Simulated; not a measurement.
# GaP2H (triplet): PBE, r2SCAN, PBE0, B3LYP, BHLYP over vertical spin and charge gaps and displaced geometries, cc-pVDZ

How well do these functionals follow the top wave-function level for GaP2H (triplet) over vertical spin and charge gaps and displaced geometries?

Computed with an electronic-structure code, Gaussian basis. Level: cc-pVDZ, all electrons in the functionals.

Plan: PBE, r2SCAN, PBE0, B3LYP, BHLYP, at charge 0, triplet; charge 0, singlet; charge 0, quintet; charge 1, doublet; charge 1, quartet; displaced geometry v1; displaced geometry v2 (not every functional at every point).

22 further runs of the same task are left out: 6 for a known fault of the program, 4 that didn't finish, 12 set aside as unsound or not needed.

## (1) The geometry

The geometry is a PBE0/def2-TZVP stationary point (not a proven minimum). No spin-orbit coupling is included. The filled d shell of Ga may be among the frozen orbitals whatever the setting's name suggests; the logs give the count.

4 atoms, charge 0, spin multiplicity 3.

Atoms are counted from 1 here; the program's logs count them from 0.

Bond lengths: Ga1–P2 2.309 Å, P2–P3 2.097 Å, P3–H4 1.426 Å. Angles: Ga1–P2–P3 102.4°, P2–P3–H4 91.5°.

No dispersion term is added. B3LYP takes the VWN-RPA correlation.

The geometry shown and the zero of energy belong to the point charge 0, triplet. The yardstick, RCCSDT(Q), and other wave-function levels (R restricted, U unrestricted, valence and pair active spaces) come from earlier runs.

## (2) PBE, charge 0, triplet

in.yaml

```yaml
crystal:
  periodic: [false, false, false]
  atoms:
    - {symbol: Ga, position_ang: [0.000000, -0.177541, 1.298000]}
    - {symbol: P, position_ang: [0.000000, 0.970946, -0.705002]}
    - {symbol: P, position_ang: [0.000000, -0.582598, -2.112914]}
    - {symbol: H, position_ang: [0.000000, 0.347362, -3.193620]}
basis:
  gaussian: {orbitals: cc-pVDZ}
magnetization: {spin_polarized: true, initial_magnetization: 2}
hamiltonian: {xc: {name: PBE}}
output: {orbitals: {seedname: orbitals}}
```

Started as:

```bash
dft run in.yaml --threads 1 --pin off --events-out ev --progress --plain --max-ram 2393MiB
```

Standard output, shortened:

```text
Functional definition: PBE
  name "PBE"
  cite "Perdew, Burke & Ernzerhof, Phys. Rev. Lett. 77, 3865 (1996) doi:10.1103/PhysRevLett.77.3865"
  parent pbe
[...]
753 factors; integrals over basis functions are off by at most 1.2e-3 eV
[...]
mean field -70953.25534192 eV, -2607.4840399718 hartree, gradient 4.9e-5 eV, S^2 2.005069; 8 other end points of the search recorded, 0 dependent functions left out
reference -70953.25537451 eV, -2607.4840411692 hartree; 32, 30 occupied and 36, 38 virtual orbitals, 753 factors
Total energy: -70953.25537451 eV, -2607.4840411692 hartree
```

Run time: 10 s. Hardware: 1 thread of Arm Neoverse V2, shared host.

From the report: ⟨S²⟩ of the determinant 2.005 (pure triplet: 2.00).

## (3) PBE, charge 0, singlet

in.yaml, as its differences from that of step 2:

```diff
@@ -9,3 +9,3 @@
   gaussian: {orbitals: cc-pVDZ}
-magnetization: {spin_polarized: true, initial_magnetization: 2}
+magnetization: {spin_polarized: true, initial_magnetization: 0}
 hamiltonian: {xc: {name: PBE}}
```

Same command.

Standard output, shortened:

```text
Functional definition: PBE
  name "PBE"
  cite "Perdew, Burke & Ernzerhof, Phys. Rev. Lett. 77, 3865 (1996) doi:10.1103/PhysRevLett.77.3865"
  parent pbe
[...]
753 factors; integrals over basis functions are off by at most 1.2e-3 eV
[...]
mean field -70953.79585665 eV, -2607.5039035215 hartree, gradient 3.2e-6 eV, S^2 0.000000; 10 other end points of the search recorded, 0 dependent functions left out
reference -70953.79588742 eV, -2607.5039046526 hartree; 31, 31 occupied and 37, 37 virtual orbitals, 753 factors
Total energy: -70953.79588742 eV, -2607.5039046526 hartree
```

It took 13 s on 1 thread of Arm Neoverse V2, shared host.

From the report: ⟨S²⟩ of the determinant 0.000 (pure singlet: 0.00).

From charge 0, triplet: -12.5 kcal/mol.

## (4) PBE, charge 0, quintet

in.yaml, as its differences from that of step 3:

```diff
@@ -9,3 +9,3 @@
   gaussian: {orbitals: cc-pVDZ}
-magnetization: {spin_polarized: true, initial_magnetization: 0}
+magnetization: {spin_polarized: true, initial_magnetization: 4}
 hamiltonian: {xc: {name: PBE}}
```

The command is unchanged.

Standard output, shortened:

```text
Functional definition: PBE
  name "PBE"
  cite "Perdew, Burke & Ernzerhof, Phys. Rev. Lett. 77, 3865 (1996) doi:10.1103/PhysRevLett.77.3865"
  parent pbe
[...]
753 factors; integrals over basis functions are off by at most 1.2e-3 eV
[...]
mean field -70950.17230637 eV, -2607.3707405051 hartree, gradient 3.3e-6 eV, S^2 6.007142; 13 other end points of the search recorded, 0 dependent functions left out
reference -70950.17234210 eV, -2607.3707418181 hartree; 33, 29 occupied and 35, 39 virtual orbitals, 753 factors
Total energy: -70950.17234210 eV, -2607.3707418181 hartree
```

Wall time 20 s (1 thread of Arm Neoverse V2, shared host).

From the report: ⟨S²⟩ of the determinant 6.007 (pure quintet: 6.00).

From charge 0, triplet: +71.1 kcal/mol.

## (5) PBE, charge 1, doublet

in.yaml, as its differences from that of step 4:

```diff
@@ -9,3 +9,4 @@
   gaussian: {orbitals: cc-pVDZ}
-magnetization: {spin_polarized: true, initial_magnetization: 4}
+total_charge: 1
+magnetization: {spin_polarized: true, initial_magnetization: 1}
 hamiltonian: {xc: {name: PBE}}
```

Launched as before.

Standard output, shortened:

```text
Functional definition: PBE
  name "PBE"
  cite "Perdew, Burke & Ernzerhof, Phys. Rev. Lett. 77, 3865 (1996) doi:10.1103/PhysRevLett.77.3865"
  parent pbe
[...]
753 factors; integrals over basis functions are off by at most 1.2e-3 eV
[...]
mean field -70946.47062482 eV, -2607.2347062171 hartree, gradient 5.2e-5 eV, S^2 0.759186; 5 other end points of the search recorded, 0 dependent functions left out
reference -70946.47065808 eV, -2607.2347074395 hartree; 31, 30 occupied and 37, 38 virtual orbitals, 753 factors
Total energy: -70946.47065808 eV, -2607.2347074395 hartree
```

It took 8 s on 1 thread of Arm Neoverse V2, shared host.

From the report: ⟨S²⟩ of the determinant 0.759 (pure doublet: 0.75).

From charge 0, triplet: +156.5 kcal/mol.

## (6) PBE, charge 1, quartet

in.yaml, as its differences from that of step 5:

```diff
@@ -10,3 +10,3 @@
 total_charge: 1
-magnetization: {spin_polarized: true, initial_magnetization: 1}
+magnetization: {spin_polarized: true, initial_magnetization: 3}
 hamiltonian: {xc: {name: PBE}}
```

The command is unchanged.

Standard output, shortened:

```text
Functional definition: PBE
  name "PBE"
  cite "Perdew, Burke & Ernzerhof, Phys. Rev. Lett. 77, 3865 (1996) doi:10.1103/PhysRevLett.77.3865"
  parent pbe
[...]
753 factors; integrals over basis functions are off by at most 1.2e-3 eV
[...]
mean field -70944.52695199 eV, -2607.1632775580 hartree, gradient 4.3e-6 eV, S^2 3.758353; 9 other end points of the search recorded, 0 dependent functions left out
reference -70944.52698739 eV, -2607.1632788592 hartree; 32, 29 occupied and 36, 39 virtual orbitals, 753 factors
Total energy: -70944.52698739 eV, -2607.1632788592 hartree
```

Run time: 14 s. Hardware: 1 thread of Arm Neoverse V2, shared host.

From the report: ⟨S²⟩ of the determinant 3.758 (pure quartet: 3.75).

From charge 0, triplet: +201.3 kcal/mol.

## (7) PBE, displaced geometry v1

in.yaml

```yaml
crystal:
  periodic: [false, false, false]
  atoms:
    - {symbol: Ga, position_ang: [-0.010385, -0.183701, 1.313337]}
    - {symbol: P, position_ang: [-0.011219, 0.948644, -0.700818]}
    - {symbol: P, position_ang: [0.036745, -0.545590, -2.151343]}
    - {symbol: H, position_ang: [-0.066031, 0.321555, -3.202247]}
basis:
  gaussian: {orbitals: cc-pVDZ}
magnetization: {spin_polarized: true, initial_magnetization: 2}
hamiltonian: {xc: {name: PBE}}
output: {orbitals: {seedname: orbitals}}
```

The command is unchanged.

Standard output, shortened:

```text
Functional definition: PBE
  name "PBE"
  cite "Perdew, Burke & Ernzerhof, Phys. Rev. Lett. 77, 3865 (1996) doi:10.1103/PhysRevLett.77.3865"
  parent pbe
[...]
753 factors; integrals over basis functions are off by at most 1.1e-3 eV
[...]
mean field -70953.17922353 eV, -2607.4812426726 hartree, gradient 3.2e-5 eV, S^2 2.005153; 4 other end points of the search recorded, 0 dependent functions left out
reference -70953.17925610 eV, -2607.4812438693 hartree; 32, 30 occupied and 36, 38 virtual orbitals, 753 factors
Total energy: -70953.17925610 eV, -2607.4812438693 hartree
```

Run time: 4.5 s. Hardware: 1 thread of Arm Neoverse V2, shared host.

From the report: ⟨S²⟩ of the determinant 2.005 (pure triplet: 2.00).

From charge 0, triplet: +1.8 kcal/mol.

## (8) PBE, displaced geometry v2

in.yaml

```yaml
crystal:
  periodic: [false, false, false]
  atoms:
    - {symbol: Ga, position_ang: [0.059132, -0.173279, 1.294332]}
    - {symbol: P, position_ang: [-0.105742, 0.983582, -0.697076]}
    - {symbol: P, position_ang: [-0.029122, -0.602386, -2.113168]}
    - {symbol: H, position_ang: [0.053987, 0.272304, -3.175660]}
basis:
  gaussian: {orbitals: cc-pVDZ}
magnetization: {spin_polarized: true, initial_magnetization: 2}
hamiltonian: {xc: {name: PBE}}
output: {orbitals: {seedname: orbitals}}
```

Launched as before.

Standard output, shortened:

```text
Functional definition: PBE
  name "PBE"
  cite "Perdew, Burke & Ernzerhof, Phys. Rev. Lett. 77, 3865 (1996) doi:10.1103/PhysRevLett.77.3865"
  parent pbe
[...]
753 factors; integrals over basis functions are off by at most 1.1e-3 eV
[...]
mean field -70953.21521482 eV, -2607.4825653280 hartree, gradient 2.8e-5 eV, S^2 2.004975; 4 other end points of the search recorded, 0 dependent functions left out
reference -70953.21524723 eV, -2607.4825665191 hartree; 32, 30 occupied and 36, 38 virtual orbitals, 753 factors
Total energy: -70953.21524723 eV, -2607.4825665191 hartree
```

It took 4.8 s on 1 thread of Arm Neoverse V2, shared host.

From the report: ⟨S²⟩ of the determinant 2.005 (pure triplet: 2.00).

From charge 0, triplet: +0.9 kcal/mol.

## (9) r2SCAN, charge 0, triplet

in.yaml

```yaml
crystal:
  periodic: [false, false, false]
  atoms:
    - {symbol: Ga, position_ang: [0.000000, -0.177541, 1.298000]}
    - {symbol: P, position_ang: [0.000000, 0.970946, -0.705002]}
    - {symbol: P, position_ang: [0.000000, -0.582598, -2.112914]}
    - {symbol: H, position_ang: [0.000000, 0.347362, -3.193620]}
basis:
  gaussian: {orbitals: cc-pVDZ}
magnetization: {spin_polarized: true, initial_magnetization: 2}
hamiltonian: {xc: {name: r2SCAN}}
output: {forces: true}
```

Same command.

Standard output:

```text
Functional definition: r2SCAN
  name "r2SCAN"
  cite "Furness, Kaplan, Ning, Perdew & Sun, J. Phys. Chem. Lett. 11, 8208 (2020) doi:10.1021/acs.jpclett.0c02405"
  cite "Furness, Kaplan, Ning, Perdew & Sun, J. Phys. Chem. Lett. 11, 9248 (2020) doi:10.1021/acs.jpclett.0c03077"
  parent r2scan
  parameter k0 = 0.174
  parameter k1 = 0.065
  parameter a1 = 4.9479
  exchange = r2scan_x(k0 = k0, k1 = k1, a1 = a1)
  correlation = r2scan_c
753 factors; integrals over basis functions are off by at most 1.2e-3 eV
mean field evaluation 1: about -70965.4371 eV, gradient 1.6e1 eV
mean field evaluation 2: about -70928.1030 eV, gradient 6.1e1 eV
mean field evaluation 4: about -70966.9898 eV, gradient 9.8e0 eV
mean field evaluation 8: about -70967.8282 eV, gradient 1.4e-1 eV
mean field evaluation 16: about -70967.8286 eV, gradient 4.3e-4 eV
mean field evaluation 32: about -70965.5220 eV, gradient 7.4e0 eV
mean field -70967.82855096 eV, -2608.0195955259 hartree, gradient 4.7e-5 eV, S^2 2.015177; 7 other end points of the search recorded, 0 dependent functions left out
the calculation of the forces begins
reference -70967.82856283 eV, -2608.0195959621 hartree; 32, 30 occupied and 36, 38 virtual orbitals, 753 factors
Total energy: -70967.82856283 eV, -2608.0195959621 hartree
Atom 0 at     0.000000    -0.177541     1.298000 Å, force    -0.000000    -0.002691     0.111848 eV/Å
Atom 1 at     0.000000     0.970946    -0.705002 Å, force     0.000000     0.260384     0.243677 eV/Å
Atom 2 at     0.000000    -0.582598    -2.112914 Å, force     0.000000    -0.409826    -0.107279 eV/Å
Atom 3 at     0.000000     0.347362    -3.193620 Å, force    -0.000000     0.152133    -0.248247 eV/Å
Dipole moment:    -0.000000     0.009907     0.402073 e Å
```

Run time: 27 s. Hardware: 1 thread of Arm Neoverse V2, shared host.

From the report: ⟨S²⟩ of the determinant 2.015 (pure triplet: 2.00).

## (10) r2SCAN, charge 0, singlet

in.yaml, as its differences from that of step 9:

```diff
@@ -9,3 +9,3 @@
   gaussian: {orbitals: cc-pVDZ}
-magnetization: {spin_polarized: true, initial_magnetization: 2}
+magnetization: {spin_polarized: true, initial_magnetization: 0}
 hamiltonian: {xc: {name: r2SCAN}}
```

Same command.

Standard output, shortened:

```text
Functional definition: r2SCAN
  name "r2SCAN"
  cite "Furness, Kaplan, Ning, Perdew & Sun, J. Phys. Chem. Lett. 11, 8208 (2020) doi:10.1021/acs.jpclett.0c02405"
  cite "Furness, Kaplan, Ning, Perdew & Sun, J. Phys. Chem. Lett. 11, 9248 (2020) doi:10.1021/acs.jpclett.0c03077"
  parent r2scan
[...]
753 factors; integrals over basis functions are off by at most 1.2e-3 eV
[...]
Total energy: -70968.27044829 eV, -2608.0358349532 hartree
Atom 0 at     0.000000    -0.177541     1.298000 Å, force    -0.000000    -0.850058     1.105754 eV/Å
Atom 1 at     0.000000     0.970946    -0.705002 Å, force     0.000000     0.371872    -1.557178 eV/Å
Atom 2 at     0.000000    -0.582598    -2.112914 Å, force     0.000000     0.446007     0.923957 eV/Å
Atom 3 at     0.000000     0.347362    -3.193620 Å, force    -0.000000     0.032179    -0.472533 eV/Å
Dipole moment:     0.000000    -0.030235     0.009732 e Å
```

It took 53 s on 1 thread of Arm Neoverse V2, shared host.

From the report: ⟨S²⟩ of the determinant 0.049 (pure singlet: 0.00).

From charge 0, triplet: -10.2 kcal/mol.

## (11) r2SCAN, charge 0, quintet

in.yaml, as its differences from that of step 10:

```diff
@@ -9,3 +9,3 @@
   gaussian: {orbitals: cc-pVDZ}
-magnetization: {spin_polarized: true, initial_magnetization: 0}
+magnetization: {spin_polarized: true, initial_magnetization: 4}
 hamiltonian: {xc: {name: r2SCAN}}
```

Launched as before.

Standard output:

```text
Functional definition: r2SCAN
  name "r2SCAN"
  cite "Furness, Kaplan, Ning, Perdew & Sun, J. Phys. Chem. Lett. 11, 8208 (2020) doi:10.1021/acs.jpclett.0c02405"
  cite "Furness, Kaplan, Ning, Perdew & Sun, J. Phys. Chem. Lett. 11, 9248 (2020) doi:10.1021/acs.jpclett.0c03077"
  parent r2scan
  parameter k0 = 0.174
  parameter k1 = 0.065
  parameter a1 = 4.9479
  exchange = r2scan_x(k0 = k0, k1 = k1, a1 = a1)
  correlation = r2scan_c
753 factors; integrals over basis functions are off by at most 1.2e-3 eV
mean field evaluation 1: about -70963.8151 eV, gradient 1.1e1 eV
mean field evaluation 2: about -70959.5674 eV, gradient 2.3e1 eV
mean field evaluation 4: about -70964.7571 eV, gradient 2.9e0 eV
mean field evaluation 8: about -70964.8284 eV, gradient 2.2e-1 eV
mean field evaluation 16: about -70964.8289 eV, gradient 2.4e-4 eV
mean field evaluation 32: about -70964.9449 eV, gradient 7.6e-2 eV
mean field evaluation 64: about -70964.5141 eV, gradient 3.1e-4 eV
mean field evaluation 96: about -70964.9016 eV, gradient 3.0e-1 eV
mean field -70964.94493780 eV, -2607.9136246968 hartree, gradient 2.8e-6 eV, S^2 6.016571; 12 other end points of the search recorded, 0 dependent functions left out
the calculation of the forces begins
reference -70964.94495008 eV, -2607.9136251483 hartree; 33, 29 occupied and 35, 39 virtual orbitals, 753 factors
Total energy: -70964.94495008 eV, -2607.9136251483 hartree
Atom 0 at     0.000000    -0.177541     1.298000 Å, force    -0.000000    -0.363930     0.872683 eV/Å
Atom 1 at     0.000000     0.970946    -0.705002 Å, force    -0.000000     2.725206     1.630050 eV/Å
Atom 2 at     0.000000    -0.582598    -2.112914 Å, force     0.000000    -2.553988    -1.966593 eV/Å
Atom 3 at     0.000000     0.347362    -3.193620 Å, force    -0.000000     0.192712    -0.536140 eV/Å
Dipole moment:    -0.000000     0.075743    -0.205958 e Å
```

Run time: 48 s. Hardware: 1 thread of Arm Neoverse V2, shared host.

From the report: ⟨S²⟩ of the determinant 6.017 (pure quintet: 6.00).

From charge 0, triplet: +66.5 kcal/mol.

## (12) r2SCAN, charge 1, doublet

in.yaml, as its differences from that of step 11:

```diff
@@ -9,4 +9,4 @@
   gaussian: {orbitals: cc-pVDZ}
-magnetization: {spin_polarized: true, initial_magnetization: 4}
+total_charge: 1
+magnetization: {spin_polarized: true, initial_magnetization: 1}
 hamiltonian: {xc: {name: r2SCAN}}
-output: {forces: true}
```

Launched as before.

Standard output, shortened:

```text
Functional definition: r2SCAN
  name "r2SCAN"
  cite "Furness, Kaplan, Ning, Perdew & Sun, J. Phys. Chem. Lett. 11, 8208 (2020) doi:10.1021/acs.jpclett.0c02405"
  cite "Furness, Kaplan, Ning, Perdew & Sun, J. Phys. Chem. Lett. 11, 9248 (2020) doi:10.1021/acs.jpclett.0c03077"
  parent r2scan
[...]
753 factors; integrals over basis functions are off by at most 1.2e-3 eV
[...]
mean field -70960.86371277 eV, -2607.7636424432 hartree, gradient 8.9e-6 eV, S^2 0.780266; 5 other end points of the search recorded, 0 dependent functions left out
reference -70960.86372475 eV, -2607.7636428835 hartree; 31, 30 occupied and 37, 38 virtual orbitals, 753 factors
Total energy: -70960.86372475 eV, -2607.7636428835 hartree
```

Wall time 23 s (1 thread of Arm Neoverse V2, shared host).

From the report: ⟨S²⟩ of the determinant 0.780 (pure doublet: 0.75).

From charge 0, triplet: +160.6 kcal/mol.

## (13) r2SCAN, charge 1, quartet

in.yaml, as its differences from that of step 12:

```diff
@@ -10,3 +10,3 @@
 total_charge: 1
-magnetization: {spin_polarized: true, initial_magnetization: 1}
+magnetization: {spin_polarized: true, initial_magnetization: 3}
 hamiltonian: {xc: {name: r2SCAN}}
```

Launched as before.

Standard output, shortened:

```text
Functional definition: r2SCAN
  name "r2SCAN"
  cite "Furness, Kaplan, Ning, Perdew & Sun, J. Phys. Chem. Lett. 11, 8208 (2020) doi:10.1021/acs.jpclett.0c02405"
  cite "Furness, Kaplan, Ning, Perdew & Sun, J. Phys. Chem. Lett. 11, 9248 (2020) doi:10.1021/acs.jpclett.0c03077"
  parent r2scan
[...]
753 factors; integrals over basis functions are off by at most 1.2e-3 eV
[...]
mean field -70959.11949604 eV, -2607.6995436606 hartree, gradient 7.6e-6 eV, S^2 3.770546; 4 other end points of the search recorded, 0 dependent functions left out
reference -70959.11950843 eV, -2607.6995441163 hartree; 32, 29 occupied and 36, 39 virtual orbitals, 753 factors
Total energy: -70959.11950843 eV, -2607.6995441163 hartree
```

Run time: 21 s. Hardware: 1 thread of Arm Neoverse V2, shared host.

From the report: ⟨S²⟩ of the determinant 3.771 (pure quartet: 3.75).

From charge 0, triplet: +200.8 kcal/mol.

## (14) r2SCAN, displaced geometry v1

in.yaml

```yaml
crystal:
  periodic: [false, false, false]
  atoms:
    - {symbol: Ga, position_ang: [-0.010385, -0.183701, 1.313337]}
    - {symbol: P, position_ang: [-0.011219, 0.948644, -0.700818]}
    - {symbol: P, position_ang: [0.036745, -0.545590, -2.151343]}
    - {symbol: H, position_ang: [-0.066031, 0.321555, -3.202247]}
basis:
  gaussian: {orbitals: cc-pVDZ}
magnetization: {spin_polarized: true, initial_magnetization: 2}
hamiltonian: {xc: {name: r2SCAN}}
output: {forces: true}
```

Launched as before.

Standard output:

```text
Functional definition: r2SCAN
  name "r2SCAN"
  cite "Furness, Kaplan, Ning, Perdew & Sun, J. Phys. Chem. Lett. 11, 8208 (2020) doi:10.1021/acs.jpclett.0c02405"
  cite "Furness, Kaplan, Ning, Perdew & Sun, J. Phys. Chem. Lett. 11, 9248 (2020) doi:10.1021/acs.jpclett.0c03077"
  parent r2scan
  parameter k0 = 0.174
  parameter k1 = 0.065
  parameter a1 = 4.9479
  exchange = r2scan_x(k0 = k0, k1 = k1, a1 = a1)
  correlation = r2scan_c
753 factors; integrals over basis functions are off by at most 1.1e-3 eV
mean field evaluation 1: about -70965.2688 eV, gradient 1.6e1 eV
mean field evaluation 2: about -70923.5405 eV, gradient 6.4e1 eV
mean field evaluation 4: about -70966.9370 eV, gradient 9.8e0 eV
mean field evaluation 8: about -70967.7689 eV, gradient 1.6e-1 eV
mean field evaluation 16: about -70967.7693 eV, gradient 5.5e-4 eV
mean field -70967.76931374 eV, -2608.0174185981 hartree, gradient 8.0e-5 eV, S^2 2.016021; 3 other end points of the search recorded, 0 dependent functions left out
the calculation of the forces begins
reference -70967.76932559 eV, -2608.0174190338 hartree; 32, 30 occupied and 36, 38 virtual orbitals, 753 factors
Total energy: -70967.76932559 eV, -2608.0174190338 hartree
Atom 0 at    -0.010385    -0.183701     1.313337 Å, force     0.003355    -0.043065     0.144748 eV/Å
Atom 1 at    -0.011219     0.948644    -0.700818 Å, force    -0.017934     0.409968     0.227588 eV/Å
Atom 2 at     0.036745    -0.545590    -2.151343 Å, force     0.137702    -1.483061     0.919220 eV/Å
Atom 3 at    -0.066031     0.321555    -3.202247 Å, force    -0.123123     1.116158    -1.291556 eV/Å
Dipole moment:    -0.023330     0.018335     0.371202 e Å
```

It took 11 s on 1 thread of Arm Neoverse V2, shared host.

From the report: ⟨S²⟩ of the determinant 2.016 (pure triplet: 2.00).

From charge 0, triplet: +1.4 kcal/mol.

(Part 1 of 3 ends here.)
